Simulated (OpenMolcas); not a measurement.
# Au³⁺ among point charges: CASSCF and CASPT2 levels and susceptibility

Aim: the splitting of the states of Au³⁺ in the field of 6 point charges, its lowest levels with spin-orbit coupling and its magnetic susceptibility.

Program: OpenMolcas 26.06. Level of theory: state-averaged CASSCF and CASPT2, spin-orbit coupling by RASSI with atomic mean-field integrals. These are calculated values, not measurements, unless marked.

### 1 The system

```
Species                           : Au³⁺ (gold, Z = 79, 76 electrons)
Basis                             : ANO-RCC-VTZP [8s7p5d3f1g], 84 functions
Scalar Hamiltonian                : DKH2, point nucleus
Inactive shells                   : 1s 2s 2p 3s 3p 3d 4s 4p 4d 4f 5s 5p
Active space                      : 8 electrons in 5 orbitals (5d)
Some configurations of this space : 5d⁸
Orbitals                          : optimised for each spin and parity, averaged over all roots
```

The outer shells:

5d8
```
5d [↑↓][↑↓][↑↓][↑ ][↑ ]
```

The ion sits among 6 point charges of -1.7 e arranged as an octahedron (Oh), 2.01 Å from the ion.

The work runs as a chain of OpenMolcas steps in one folder; each step below is one input file. Labels, J, g values, rates, χT and fits are worked out afterwards by a script from the matrices that RASSI stores. The input lists half of the charges; inversion (Group=XYZ) makes the rest.

### 2 GATEWAY and SEWARD: basis and integrals

Contents of a.inp:

```
&GATEWAY
Coord
1

Au 0.0 0.0 0.0
Basis=ANO-RCC-VTZP
Group=XYZ
NoMove
AngMom=0.0 0.0 0.0
AMFI
XField
3 Angstrom 0
2.010000 0.000000 0.000000 -1.700000
0.000000 2.010000 0.000000 -1.700000
0.000000 0.000000 2.010000 -1.700000
&SEWARD
```

The program printed:

```text
Basis set label: AU.ANO-RCC...8S7P5D3F1G.

      Electronic valence basis set:
      ------------------
      Associated Effective Charge  79.000000 au
      Associated Actual Charge     79.000000 au
      Nuclear Model: Point charge

      Shell  nPrim  nBasis  Cartesian Spherical Contaminant
         s      24       8        X
         p      21       7        X
         d      15       5                 X
         f      11       3                 X
         g       4       1                 X
                  Relativistic Douglas-Kroll-Hess integrals:
                    - DKH order of Hamiltonian: 2
                    - DKH order of Properties : 0
                  Atomic mean-field integrals
```

### 3 CASSCF: triplets of even parity, 10 roots

Contents of a.inp:

```
&RASSCF
FileOrb=start.orb
Symmetry=1
Spin=3
nActEl=8 0 0
Inactive=15 19
Ras2=5 0
CIRoot=10 10 1
SDav=10
CIMx=300
Iter=120 100
PrWF=0.3
OrbListing=Nothing
MaxOrb=0
>>> COPY $Project.JobIph JOB001
```

start.orb holds the contracted functions of the basis, ordered by shell, or the orbitals of the step before.

The program printed, cut to the lines that bear on the results:

```text
[...]
      Number of active orbitals                  5
[...]
      Spin quantum number                      1.0
[...]
      Active orbitals                            5   0
[...]
      Number of CSFs                            10
      Number of root(s) required                10
[...]
      Convergence after  8 iterations
[...]
      Natural orbitals and occupation numbers for root  1
      sym 1:   2.000000   2.000000   1.000000   2.000000   1.000000
      Natural orbitals and occupation numbers for root  2
      sym 1:   2.000000   1.748569   1.748569   1.251431   1.251431
      Natural orbitals and occupation numbers for root  3
      sym 1:   1.103009   1.896991   1.103009   2.000000   1.896991
::    RASSCF root number  1 Total energy: -18999.62079950
::    RASSCF root number  2 Total energy: -18999.58750031
::    RASSCF root number  3 Total energy: -18999.58750031
[...]
::    RASSCF root number  7 Total energy: -18999.56446492
::    RASSCF root number  8 Total energy: -18999.51301371
::    RASSCF root number  9 Total energy: -18999.51301371
::    RASSCF root number 10 Total energy: -18999.51301371
```

### 4 Reference wave functions, singlets of even parity, 15 roots

Contents of a.inp:

```
&RASSCF
FileOrb=start.orb
Symmetry=1
Spin=1
nActEl=8 0 0
Inactive=15 19
Ras2=5 0
CIRoot=15 15 1
SDav=15
CIMx=300
Iter=120 100
PrWF=0.3
OrbListing=Nothing
MaxOrb=0
>>> COPY $Project.JobIph JOB002
```

The program printed, cut to the lines that bear on the results:

```text
[...]
      Number of active orbitals                  5
[...]
      Spin quantum number                      0.0
[...]
      Active orbitals                            5   0
[...]
      Number of CSFs                            15
      Number of root(s) required                15
[...]
      Convergence after  7 iterations
[...]
      Natural orbitals and occupation numbers for root  1
      sym 1:   1.989201   1.943532   1.042573   1.982120   1.042573
      Natural orbitals and occupation numbers for root  2
      sym 1:   1.954034   1.999704   1.042573   1.961115   1.042573
      Natural orbitals and occupation numbers for root  3
      sym 1:   1.337531   1.999067   1.319116   1.683201   1.661085
::    RASSCF root number  1 Total energy: -18999.55436149
::    RASSCF root number  2 Total energy: -18999.55436149
::    RASSCF root number  3 Total energy: -18999.52269253
[...]
::    RASSCF root number 12 Total energy: -18999.47578186
::    RASSCF root number 13 Total energy: -18999.47578186
::    RASSCF root number 14 Total energy: -18999.47578186
::    RASSCF root number 15 Total energy: -18999.35903370
```

### 5 RASSI: spin-orbit coupling between the states

Contents of a.inp:

```
&RASSI
NrOfJobIphs=2 10 15
1 2 3 4 5 6 7 8 9 10
1 2 3 4 5 6 7 8 9 10 11 12 13 14 15
IphNames
JOB001
JOB002
EJob
SpinOrbit
DIPRint=1.0
SOCoupling=1000.0
Subsets=2
Property=9
'ANGMOM' 1 'ANGMOM' 2 'ANGMOM' 3 'MLTPL  1' 1 'MLTPL  1' 2 'MLTPL  1' 3
'AMFI' 1 'AMFI' 2 'AMFI' 3
SOProperty=3
'ANGMOM' 1 'ANGMOM' 2 'ANGMOM' 3
```

The program printed:

```text
SPIN-FREE ENERGIES:
  (Shifted by EMIN (a.u.) =     -18999.6207995021)

 SF State       Relative EMIN(au)   Rel lowest level(eV)    D:o, cm**(-1)      L_eff

     1             0.0000000000        0.0000000000              0.0000         3.0
     2             0.0332991924        0.9061171852           7308.3280         3.0
     3             0.0332991924        0.9061171852           7308.3280         3.0
     4             0.0332991924        0.9061171852           7308.3280         3.0
     5             0.0563345799        1.5329420126          12364.0112         2.9
     6             0.0563345799        1.5329420126          12364.0112         2.9
     7             0.0563345799        1.5329420126          12364.0112         2.9
    11             0.0664380119        1.8078704046          14581.4582         2.6
    12             0.0664380119        1.8078704046          14581.4582         2.6
    13             0.0981069694        2.6696266368          21531.9909         2.3
    14             0.0981069694        2.6696266368          21531.9909         2.3
    15             0.0981069694        2.6696266368          21531.9909         2.3
    16             0.1056239097        2.8741730049          23181.7687         3.9
     8             0.1077857960        2.9330009256          23656.2478         1.2
     9             0.1077857960        2.9330009256          23656.2478         1.2
    10             0.1077857960        2.9330009256          23656.2478         1.2
    17             0.1188732361        3.2347055427          26089.6597         4.0
    18             0.1188732361        3.2347055427          26089.6597         4.0
    19             0.1188732361        3.2347055427          26089.6597         4.0
    20             0.1418953732        3.8611698079          31142.4347         3.6
    21             0.1418953732        3.8611698079          31142.4347         3.6
    22             0.1450176413        3.9461310494          31827.6934         3.8
    23             0.1450176413        3.9461310494          31827.6934         3.8
    24             0.1450176413        3.9461310494          31827.6934         3.8
    25             0.2617657976        7.1230102235          57450.9519         0.5
     Dipole printing threshold changed to   1.00000000E+00
Eigenvalues of complex Hamiltonian:
   -----------------------------------
  (Shifted by EMIN (a.u.) =     -18999.6207995021)

 SO State       Relative EMIN(au)   Rel lowest level(eV)    D:o, cm**(-1)     J-value

     1            -0.0274147311        0.0000000000              0.0000         3.2
     2            -0.0274147311        0.0000000000              0.0000         3.0
     3            -0.0274147311        0.0000000000              0.0000         3.2
     4            -0.0041098895        0.6341570467           5114.8215         3.4
     5            -0.0041098895        0.6341570463           5114.8215         2.8
     6             0.0024945547        0.8138731283           6564.3295         3.6
     7             0.0024945547        0.8138731279           6564.3295         1.8
     8             0.0024945547        0.8138731277           6564.3295         3.7
     9             0.0126839300        1.0911401543           8800.6389         3.1
    10             0.0266915681        1.4723074051          11874.9601         2.0
    11             0.0266915680        1.4723074042          11874.9601         1.5
    12             0.0336600177        1.6619285787          13404.3580         2.0
    13             0.0336600177        1.6619285790          13404.3580         1.8
    14             0.0336600177        1.6619285796          13404.3580         2.1
    15             0.0458440164        1.9934720752          16078.4366         2.4
    16             0.0573232626        2.3058382757          18597.8399         2.9
    17             0.0573232626        2.3058382760          18597.8399         2.1
    18             0.0573232626        2.3058382755          18597.8399         2.1
    19             0.0638010187        2.4821069986          20019.5431         2.0
    20             0.0638010187        2.4821069990          20019.5431         2.2
    21             0.0638010187        2.4821069983          20019.5431         2.2
    22             0.0819452497        2.9758366767          24001.7415         1.7
    23             0.0819452497        2.9758366767          24001.7415         1.2
    24             0.0819452497        2.9758366767          24001.7415         1.8
    25             0.1011869178        3.4994291396          28224.7995         1.6
    26             0.1085701615        3.7003374370          29845.2342         1.8
    27             0.1085701615        3.7003374376          29845.2342         1.4
    28             0.1151651600        3.8797964878          31292.6690         2.4
    29             0.1151651600        3.8797964882          31292.6690         2.5
    30             0.1178620928        3.9531837679          31884.5774         1.6
    31             0.1178620928        3.9531837678          31884.5774         1.2
    32             0.1178620928        3.9531837677          31884.5774         1.6
    33             0.1187677466        3.9778278643          32083.3454         2.6
    34             0.1260680702        4.1764797891          33685.5812         3.3
    35             0.1260680702        4.1764797892          33685.5812         3.1
    36             0.1260680702        4.1764797894          33685.5812         2.2
    37             0.1382980152        4.5092735457          36369.7439         2.7
    38             0.1382980152        4.5092735464          36369.7439         2.8
    39             0.1382980152        4.5092735468          36369.7439         3.0
    40             0.1594359533        5.0844661443          41008.9851         2.4
    41             0.1594359533        5.0844661438          41008.9851         2.3
Weights of the five most important spin-orbit-free states for each spin-orbit state.

 SO State  Total energy (au)           Spin-free states, spin, and weights
 -------------------------------------------------------------------------------------------------------
    1        -0.027415       1 1.0  0.6819    4 1.0  0.1190    2 1.0  0.1164    3 1.0  0.0356   22 0.0  0.0135
    2        -0.027415       1 1.0  0.6819    3 1.0  0.1286    4 1.0  0.0792    2 1.0  0.0632   24 0.0  0.0135
    3        -0.027415       1 1.0  0.6819    3 1.0  0.1068    2 1.0  0.0914    4 1.0  0.0727   23 0.0  0.0126
    4        -0.004110       3 1.0  0.4440    4 1.0  0.1709    2 1.0  0.1276    7 1.0  0.0756    5 1.0  0.0665
    5        -0.004110       2 1.0  0.3674    4 1.0  0.3241    6 1.0  0.0891   12 0.0  0.0524    3 1.0  0.0510
    6         0.002495       4 1.0  0.2118    3 1.0  0.1952    6 1.0  0.1883    2 1.0  0.1623    5 1.0  0.1413
    7         0.002495       2 1.0  0.2612    4 1.0  0.2117    7 1.0  0.1777    5 1.0  0.1676    3 1.0  0.0964
    8         0.002495       3 1.0  0.2777    6 1.0  0.1570    7 1.0  0.1519    2 1.0  0.1458    4 1.0  0.1458
    9         0.012684       5 1.0  0.3036    6 1.0  0.3036    7 1.0  0.3036   16 0.0  0.0758    9 1.0  0.0043
   10         0.026692      11 0.0  0.2869   12 0.0  0.1920    6 1.0  0.1589    7 1.0  0.1387    9 1.0  0.0688
   11         0.026692      12 0.0  0.2869   11 0.0  0.1920    5 1.0  0.1795    7 1.0  0.0974    8 1.0  0.0810
   12         0.033660      15 0.0  0.1902    1 1.0  0.1670    4 1.0  0.1474    2 1.0  0.1431    3 1.0  0.1220
```

These steps: 3.9 s of run time, 1 thread, shared host.

States without spin-orbit coupling:

| state | degeneracy | E (cm-1) | free-ion L (%) |
| --- | --- | --- | --- |
| 3A2 | 1 | 0 | F (100) |
| 3T2 | 3 | 7308 | F (100) |
| 3T1 | 3 | 12364 | F (92) |
| 1E | 2 | 14581 | D (77) |
| 1T2 | 3 | 21532 | D (87) |
| 1A1 | 1 | 23182 | G (96) |
| 3T1 | 3 | 23656 | P (92) |
| 1T1 | 3 | 26090 | G (100) |
| 1E | 2 | 31142 | G (77) |
| 1T2 | 3 | 31828 | G (87) |
| 1A1 | 1 | 57451 | S (96) |

With spin-orbit coupling:

| E (cm-1) | Degeneracy | Label | 2S+1 |
| --- | --- | --- | --- |
| 0.0 | 3 | T2 | 3 |
| 5115 | 2 | E | 3 |
| 6564 | 3 | T1 | 3 |
| 8801 | 1 | A1 | 3 |
| 11875 | 2 | E | 1 |
| 13404 | 3 | T2 | 3 |
| 16078 | 1 | A2 | 3 |
| 18598 | 3 | T1 | 3 |
| 20020 | 3 | T2 | 3 |
| 24002 | 3 | T2 | 3 |
| 28225 | 1 | A1 | 3 |
| 29845 | 2 | E | 3 |
| 31293 | 2 | E | 1 |
| 31885 | 3 | T1 | 3 |
| 32083 | 1 | A1 | 1 |
| 33686 | 3 | T1 | 1 |
| 36370 | 3 | T2 | 1 |
| 41009 | 2 | E | 1 |
| 41747 | 3 | T2 | 1 |
| 68858 | 1 | A1 | 1 |

Powder χT (cm³ K/mol): 2.42 at 2 K, 2.42 at 5 K, 2.43 at 10 K, 2.43 at 20 K, 2.44 at 50 K, 2.45 at 100 K, 2.47 at 150 K, 2.48 at 200 K, 2.50 at 250 K, 2.52 at 300 K.

A ligand-field fit to the states below 45000 cm-1 gives 10Dq = 7268 cm-1, B = 931 cm-1 and C = 3834 cm-1 (C/B = 4.12), with a deviation of 97 cm-1.

Orbitals of the lowest block (energies include the constant potential of the surroundings):

| shell | space | energy (hartree) | mean occupation | ⟨r²⟩ (bohr²) |
| --- | --- | --- | --- | --- |
| 1s | inactive | -2974.6451 | 2.000 | 0.000362 |
| 2s | inactive | -529.7606 | 2.000 | 0.00591 |
| 2p | inactive | -460.2746 | 6.000 | 0.00497 |
| 3s | inactive | -126.5578 | 2.000 | 0.0385 |
| 3p | inactive | -105.9277 | 6.000 | 0.0394 |
| 3d | inactive | -82.7141 | 10.000 | 0.0330 |
| 4s | inactive | -27.7777 | 2.000 | 0.187 |
| 4p | inactive | -20.8546 | 6.000 | 0.212 |
| 4d | inactive | -12.1396 | 10.000 | 0.242 |
| 4f | inactive | -2.4790 | 14.000 | 0.296 |
| 5s | inactive | -3.3402 | 2.000 | 0.988 |
| 5p | inactive | -1.3857 | 6.000 | 1.29 |
| 5d | RAS2 |  | 8.000 | 2.37 |

[end of part 1 of 2]

Time and hardware: of two timed runs behind this, the shorter took 3.3 s of wall time and the longer 3.9 s, on one thread (processor not recorded).
